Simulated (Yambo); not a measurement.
Si:

```xyz
2
Lattice="0.0000 2.7219 2.7219 2.7219 0.0000 2.7219 2.7219 2.7219 0.0000" Properties=species:S:1:pos:R:3 pbc="T T T"
Si    2.7219    2.7219    2.7219
Si    4.0828    4.0828    4.0828
```

Base run:

| Quantity | Value |
| --- | --- |
| Program | Yambo 5.3.0 |
| Functional | LDA |
| Potentials or basis | PseudoDojo 0.4.1 SR LDA standard |
| Cutoff | 435 eV |
| Density cutoff | 1742 eV |
| k mesh | 6 × 6 × 6 |
| Occupations | fixed |
| Spin | no spin polarisation |

Its results: band gap on the k mesh, mean-field level 0.63 eV, indirect (least direct gap 2.53 eV).

Question: The run is repeated on the same cell with these changes: functional from LDA to PBE; potentials or basis from PseudoDojo 0.4.1 SR LDA standard to PseudoDojo 0.4.1 SR PBE standard; cutoff from 435 eV to 490 eV; density cutoff from 1742 eV to 1959 eV. What comes out?

Answer: Band gap on the k mesh, mean-field level 0.72 eV, indirect (least direct gap 2.55 eV).

Caveats: this k mesh misses the band edges, so its gaps are larger than the crystal's.

Timing: of two timed runs behind this (inputs of 2 atoms), the shorter took 3.3 s of wall time and the longer 3.5 s, on one thread of Arm Neoverse V1. The hosts were shared with other jobs, which can slow a run. The ground-state runs before Yambo's aren't counted.
